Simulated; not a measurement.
# Molecular dynamics of Sr₂CuH₆

The input (input.yaml):

```yaml
crystal:
  lattice:
    - [6.788419, -2.727884, 0.0]
    - [6.788419, 2.727884, 0.0]
    - [0.0, 0.0, 5.463247]
  atoms:
    - { symbol: Sr, position: [0.6570308, 0.64266826, -0.0231299] }
    - { symbol: Sr, position: [0.14196395, 0.14935014, 0.49281338] }
    - { symbol: Sr, position: [0.35199199, 0.35780696, 0.01135206] }
    - { symbol: Sr, position: [0.85898875, 0.84218791, 0.49222216] }
    - { symbol: Cu, position: [0.00599301, -0.00575609, 0.00593926] }
    - { symbol: Cu, position: [0.49216596, 0.50016533, 0.49651761] }
    - { symbol: H, position: [1.0212704, 0.47636156, 0.23144763] }
    - { symbol: H, position: [0.50580169, 1.02046936, 0.7056713] }
    - { symbol: H, position: [-0.00687402, 0.52459577, 0.72445206] }
    - { symbol: H, position: [0.55215857, -0.04192787, 0.17976203] }
    - { symbol: H, position: [0.84045562, 0.95863742, 0.06644788] }
    - { symbol: H, position: [0.41663931, 0.29343518, 0.49778674] }
    - { symbol: H, position: [0.11488173, 0.12443973, -0.02006254] }
    - { symbol: H, position: [0.55058094, 0.66402705, 0.56879464] }
    - { symbol: H, position: [0.29673286, 0.75990186, 0.24856588] }
    - { symbol: H, position: [0.87018401, 0.14139459, 0.72689702] }
    - { symbol: H, position: [0.2368115, 0.79805329, 0.78388932] }
    - { symbol: H, position: [0.82805749, 0.16789372, 0.26017382] }
basis:
  ecutwfc: 420.0
kpoints:
  mp_grid: { grid: [2, 2, 2] }
hamiltonian:
  xc: pbesol
scf:
  occupations: { method: fermi_dirac, width: 0.05 }
  lower_state_search: "off"
  max_iter: 90
md:
  timestep: 3.0
  n_steps: 200
  ensemble: nvt_nose_hoover
  temperature: 2400.0
  initial_velocities: maxwell_boltzmann
  seed: 194366
  nose_hoover: { tau: 50.0, chain_length: 3 }
```

Launched with:

```bash
$ dft run input.yaml --threads 1 --pin off --max-ram 3072MiB --backend cpu --events-out ev --progress --plain --runs-dir out
```

It goes on from the last frame of an earlier run, with new velocities.

Output, in part (step lines):

```
md step     0: t =     0.00 fs  T =  2400.0 K  F+E_penalty+E_count = -27338.94876350 eV  E_kin = 5.273808 eV  conserved = -27333.67495554 eV  (9 SCF iters)
md step     1: t =     3.00 fs  T =  2275.5 K  F+E_penalty+E_count = -27338.59951920 eV  E_kin = 5.000209 eV  conserved = -27333.59954393 eV  (9 SCF iters)
md step     2: t =     6.00 fs  T =  2056.7 K  F+E_penalty+E_count = -27338.04779385 eV  E_kin = 4.519356 eV  conserved = -27333.53080288 eV  (9 SCF iters)
md step     3: t =     9.00 fs  T =  2039.5 K  F+E_penalty+E_count = -27338.10256075 eV  E_kin = 4.481665 eV  conserved = -27333.62963932 eV  (9 SCF iters)
md step     4: t =    12.00 fs  T =  1871.7 K  F+E_penalty+E_count = -27337.62846505 eV  E_kin = 4.113009 eV  conserved = -27333.53521664 eV  (9 SCF iters)
md step     5: t =    15.00 fs  T =  1942.2 K  F+E_penalty+E_count = -27337.81783488 eV  E_kin = 4.267815 eV  conserved = -27333.58708941 eV  (9 SCF iters)
md step     6: t =    18.00 fs  T =  2165.5 K  F+E_penalty+E_count = -27338.33637808 eV  E_kin = 4.758490 eV  conserved = -27333.63998089 eV  (11 SCF iters)
md step     7: t =    21.00 fs  T =  2108.1 K  F+E_penalty+E_count = -27338.16318895 eV  E_kin = 4.632436 eV  conserved = -27333.62321111 eV  (11 SCF iters)
[... lines left out ...]
md step   200: t =   600.00 fs  T =   479.7 K  F+E_penalty+E_count = -27338.51221623 eV  E_kin = 1.054171 eV  conserved = 97156.54416830 eV  (11 SCF iters)
```

The steps, from the saved trajectory:

```
time (fs)    T (K)  potential energy less start (eV)  conserved less start (meV/atom)
      0.0     2400                             0.000                             0.00
     18.0     2165                             0.612                             1.94
     36.0     1740                             1.867                             5.09
     54.0     1429                             3.107                             7.25
     72.0     1629                             3.762                            17.48
     90.0     2492                             2.923                            33.53
    108.0     2694                             4.353                           113.08
    126.0    49423                             8.622                         10234.33
    144.0  3845285                           348.077                       2617747.06
    162.0     3710                             7.431                       6359401.20
    180.0    60325                            16.959                       6392718.77
    198.0    24554                             9.529                       6447623.62
    216.0     1175                             3.173                       6450241.30
    234.0     1747                             2.131                       6450515.70
    252.0      734                             2.283                       6450638.49
    270.0      588                             1.875                       6450743.14
    288.0      525                             0.649                       6450778.36
    306.0      941                             1.121                       6450943.67
    324.0     1240                            -0.208                       6451050.31
    342.0      659                             1.165                       6451138.88
    360.0      810                             0.202                       6451167.61
    378.0    22978                             5.237                       6456194.54
    396.0     7290                             2.100                       6459010.92
    414.0    20708                             2.242                       6465374.26
    432.0     5126                             4.121                       6472553.09
    450.0      860                             0.953                       6472656.91
    468.0      424                             2.178                       6472950.78
    486.0    49199                            12.473                       6486757.83
    504.0    94460                             6.665                       6896455.51
    522.0    19211                             6.158                       6903963.24
    540.0    12280                            21.121                       6912019.74
    558.0    11220                            11.008                       6916483.20
    576.0     1168                             2.818                       6916116.48
    594.0      370                             1.428                       6916129.36
```

The run went to its last step. The conserved energy changed by up to 6.9e+06 meV per atom, so the integration failed: the time step of 3 fs is too long for the fastest motions that this run met, and the later frames carry no physical meaning.

Mean squared displacements from the first frame to the last, about the centre of mass: Sr 0.20 Å², Cu 0.29 Å², H 3794.01 Å².

Last frame:

```xyz
18
Lattice="6.7884 -2.7279 0.0000 6.7884 2.7279 0.0000 0.0000 0.0000 5.4632" Properties=species:S:1:pos:R:3
Sr 8.598 -0.366 0.025
Sr 1.683 -0.275 2.860
Sr 4.664 -0.334 0.054
Sr 11.428 -0.441 3.019
Cu -0.186 -0.411 0.248
Cu 6.807 -0.546 2.577
H 46.585 -10.496 3.294
H -30.013 -9.191 2.227
H 3.245 0.878 4.130
H -6.848 8.815 -17.426
H 13.595 6.362 1.536
H -8.791 -3.044 11.337
H 6.772 -9.867 -6.272
H 8.510 -0.452 2.786
H 10.002 6.425 -6.700
H 8.624 13.383 11.304
H 101.699 175.515 -36.930
H 5.168 -0.699 -2.928
```

Run time: 21 min on 1 thread of Arm Neoverse V1, with other jobs on the host, peak memory 0.52 GiB.
